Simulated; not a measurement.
# C₅H₅F₃: trial inputs and their diagnosis

Aim: try 3 inputs for C₅H₅F₃ as typed, read how each ends, and find what has to change.

The runs use an electronic-structure code, Gaussian basis; the settings change from run to run.

## Step 1: The relaxed structure

The geometry comes from an earlier relaxation with PBE0-D4 in a triple-zeta def2 set; it is a stationary point, not always the lowest conformer.

SMILES `FC1CC=CC1(F)F`, 13 atoms, charge 0, spin multiplicity 1.

Atoms are counted from 1 here; the program's logs count them from 0.

Bond lengths: F1–C2 1.375 Å, C2–C3 1.525 Å, C2–C6 1.543 Å, C2–H9 1.092 Å, C3–C4 1.501 Å, C3–H10 1.093 Å, C3–H11 1.095 Å, C4–C5 1.326 Å, C4–H12 1.083 Å, C5–C6 1.491 Å, C5–H13 1.081 Å, C6–F7 1.348 Å, C6–F8 1.369 Å. Angles: F1–C2–C3 109.6°, F1–C2–C6 109.2°, F1–C2–H9 108.1°, C3–C2–C6 104.4°, C3–C2–H9 114.8°, C6–C2–H9 110.7°, C2–C3–C4 103.8°, C2–C3–H10 109.9°, C2–C3–H11 111.6°, C4–C3–H10 113.3°, C4–C3–H11 111.0°, H10–C3–H11 107.2°, C3–C4–C5 112.8°, C3–C4–H12 122.4°, C5–C4–H12 124.7°, C4–C5–C6 110.2°, C4–C5–H13 127.6°, C6–C5–H13 122.2° and more.

Geometry (Å):

```xyz
13
C5H5F3
F    -0.7772   -0.6109    1.8567
C     0.0294   -0.8034    0.7601
C     1.0245    0.3474    0.6499
C     0.4124    1.2530   -0.3784
C    -0.6079    0.6938   -1.0149
C    -0.8223   -0.6974   -0.5224
F    -2.1169   -1.0027   -0.3044
F    -0.3625   -1.6097   -1.4344
H     0.4823   -1.7933    0.8409
H     1.1521    0.8242    1.6246
H     2.0113   -0.0015    0.3290
H     0.7981    2.2449   -0.5815
H    -1.2030    1.1209   -1.8105
```

## Step 2: Input 1

Input file in.yaml:

```yaml
crystal:
  periodic: [false, false, false]
  atoms:
    - {symbol: F, position_ang: [-0.777218, -0.610893, 1.856659]}
    - {symbol: C, position_ang: [0.029359, -0.803364, 0.760127]}
    - {symbol: C, position_ang: [1.024541, 0.347411, 0.649910]}
    - {symbol: C, position_ang: [0.412436, 1.252965, -0.378379]}
    - {symbol: C, position_ang: [-0.607876, 0.693775, -1.014888]}
    - {symbol: C, position_ang: [-0.822274, -0.697433, -0.522425]}
    - {symbol: F, position_ang: [-2.116890, -1.002651, -0.304390]}
    - {symbol: F, position_ang: [-0.362496, -1.609727, -1.434415]}
    - {symbol: h, position_ang: [0.482343, -1.793303, 0.840873]}
    - {symbol: H, position_ang: [1.152058, 0.824211, 1.624582]}
    - {symbol: H, position_ang: [2.011284, -0.001476, 0.328973]}
    - {symbol: H, position_ang: [0.798138, 2.244892, -0.581455]}
    - {symbol: H, position_ang: [-1.203003, 1.120891, -1.810473]}
basis:
  gaussian: {orbitals: cc-pVTZ-DK, point_charges: [{charge: 0.50, position_ang: [6.636, -0.196, -0.279]}]}
total_charge: -1
magnetization: {spin_polarized: true, initial_magnetization: 1}
hamiltonian: {xc: {name: CAM-B3LYP}}
output: {forces: true}
```

On the command line:

```console
$ dft run in.yaml --threads 4 --pin off --events-out ev --progress --plain --max-ram 11315MiB
```

What it wrote:

```text
Error: YAML parse error: error: line 12 column 16: `h` is not an element symbol (H … Og, case-exact)
  --> <input>:12:16
   |
10 |     - {symbol: F, position_ang: [-2.116890, -1.002651, -0.304390]}
11 |     - {symbol: F, position_ang: [-0.362496, -1.609727, -1.434415]}
12 |     - {symbol: h, position_ang: [0.482343, -1.793303, 0.840873]}
   |                ^ `h` is not an element symbol (H … Og, case-exact)
13 |     - {symbol: H, position_ang: [1.152058, 0.824211, 1.624582]}
14 |     - {symbol: H, position_ang: [2.011284, -0.001476, 0.328973]}
   |
```

Wall time 0.05 s (4 threads of Arm Neoverse V1, shared host).

Diagnosis: The program refused the input. An element symbol is wrong. It also asks for charge -1 and multiplicity 2, another species or state than the molecule above. Fix: correct the symbol, and remove the point charge, and set charge and spin to those of the species named.

## Step 3: Input 2

Input file in.yaml:

```yaml
crystal:
  periodic: [false, false, false]
  atoms:
    - {symbol: F, position_ang: [-0.544053, -0.366536, 1.113996]}
    - {symbol: C, position_ang: [0.020551, -0.562355, 0.532089]}
    - {symbol: C, position_ang: [0.717179, 0.208447, 0.389946]}
    - {symbol: C, position_ang: [0.288705, 0.877076, -0.264865]}
    - {symbol: C, position_ang: [-0.364726, 0.416265, -0.710422]}
    - {symbol: C, position_ang: [-0.575592, -0.488203, -0.365697]}
    - {symbol: F, position_ang: [-1.481823, -0.601590, -0.213073]}
    - {symbol: F, position_ang: [-0.217498, -0.965836, -1.004090]}
    - {symbol: H, position_ang: [0.337640, -1.255312, 0.504524]}
    - {symbol: H, position_ang: [0.806440, 0.494527, 1.137207]}
    - {symbol: H, position_ang: [1.407899, -0.001033, 0.230281]}
    - {symbol: H, position_ang: [0.558696, 1.571424, -0.348873]}
    - {symbol: H, position_ang: [-0.721802, 0.672535, -1.267331]}
basis:
  gaussian: {orbitals: def2-mTZVP}
hamiltonian: {xc: {name: B97}}
```

Same command.

What it wrote, cut to the lines that bear on the results:

```text
Functional definition: B97
  name "B97"
  cite "Becke, J. Chem. Phys. 107, 8554 (1997) doi:10.1063/1.475007"
[...]
      + integral(e_c_pw_opposite_spin*poly(b97_u_opposite, cos0, cos1, cos2))
1569 factors; their error is unknown
[...]
mean field -13282.32962068 eV, -488.1166104736 hartree, gradient 5.4e-5 eV, S^2 0.000000; 0 other end points of the search recorded, 0 dependent functions left out
reference -13282.32964182 eV, -488.1166112505 hartree; 31, 31 occupied and 136, 136 virtual orbitals, 1569 factors
Total energy: -13282.32964182 eV, -488.1166112505 hartree
```

Wall time 6.5 s (4 threads of Arm Neoverse V1, shared host).

Diagnosis: The run converged, but a converged run isn't a right one. The geometry is squeezed well below its size. The shortest distance is 0.71 Å (C5–H13), against 1.08 Å in the relaxed molecule. Its energy is no property of the relaxed molecule. Cure: use the relaxed coordinates.

## Step 4: Input 3

Input file in.yaml:

```yaml
crystal:
  periodic: [false, false, false]
  atoms:
    - {symbol: F, position_ang: [-0.466331, -0.366536, 1.113996]}
    - {symbol: C, position_ang: [0.020551, -0.482019, 0.532089]}
    - {symbol: C, position_ang: [0.717179, 0.243188, 0.454937]}
    - {symbol: C, position_ang: [0.288705, 0.751779, -0.227027]}
    - {symbol: C, position_ang: [-0.364726, 0.416265, -0.710422]}
    - {symbol: C, position_ang: [-0.575592, -0.418460, -0.365697]}
    - {symbol: F, position_ang: [-1.481823, -0.601590, -0.213073]}
    - {symbol: F, position_ang: [-0.217498, -0.965836, -1.004090]}
    - {symbol: H, position_ang: [0.289406, -1.255312, 0.504524]}
    - {symbol: H, position_ang: [0.691235, 0.576948, 1.137207]}
    - {symbol: H, position_ang: [1.206770, -0.000885, 0.197384]}
    - {symbol: H, position_ang: [0.478883, 1.346935, -0.348873]}
    - {symbol: H, position_ang: [-0.842102, 0.672535, -1.086284]}
basis:
  gaussian: {orbitals: def2-TZVPP}
magnetization: {spin_polarized: true, initial_magnetization: 0}
hamiltonian: {xc: {name: BHLYP}, dispersion: d3bjatm, pseudopotentials: {relativity: scalar}}
scf: {lower_state_search: full}
```

Launched as before.

What it wrote:

```text
Functional definition: BHLYP
  name "BHLYP"
  cite "Becke, J. Chem. Phys. 98, 1372 (1993) doi:10.1063/1.464304"
  cite "Becke, Phys. Rev. A 38, 3098 (1988) doi:10.1103/PhysRevA.38.3098"
  cite "Lee, Yang & Parr, Phys. Rev. B 37, 785 (1988) doi:10.1103/PhysRevB.37.785"
  parameter a = 0.5
  exchange = (1 - a)*b88_x + a*exact_x
  correlation = lyp_c
1925 factors; their error is unknown
mean field evaluation 1: about -13204.4885 eV, gradient 1.4e2 eV
mean field evaluation 2: about -13019.1936 eV, gradient 2.4e2 eV
mean field evaluation 4: about -13254.0517 eV, gradient 8.8e0 eV
mean field evaluation 8: about -13254.2635 eV, gradient 2.5e-1 eV
mean field evaluation 16: about -13254.3780 eV, gradient 5.8e-4 eV
mean field -13254.37801207 eV, -487.0894078034 hartree, gradient 4.7e-5 eV, S^2 0.000000; 0 other end points of the search recorded, 0 dependent functions left out
reference -13254.37816199 eV, -487.0894133129 hartree; 31, 31 occupied and 287, 287 virtual orbitals, 1925 factors
Total energy: -13254.82437618 eV, -487.1058113819 hartree
Relativity: scalar
```

Wall time 19 s (4 threads of Arm Neoverse V1, shared host); peak memory 1.6 GiB.

**Diagnosis.** It ended without an error, which proves nothing about the input. The geometry is squeezed well below its size. The shortest distance is 0.60 Å (C3–H11), against 1.08 Å in the relaxed molecule. Its energy is no property of the relaxed molecule. To mend it, use the relaxed coordinates.

## Step 5: How the tries ended

```
input                 level      ended                                         cause    time
    1  CAM-B3LYP/cc-pVTZ-DK    refused                    an element symbol is wrong  0.05 s
    2        B97/def2-mTZVP  converged  the geometry is squeezed well below its size   6.5 s
    3      BHLYP/def2-TZVPP  converged  the geometry is squeezed well below its size    19 s
```

1 refused, 2 converged. A refusal costs next to no computing time. The dangerous case is the input that converges on a wrong geometry, charge, spin, basis or grid: often only a look at the input shows it.
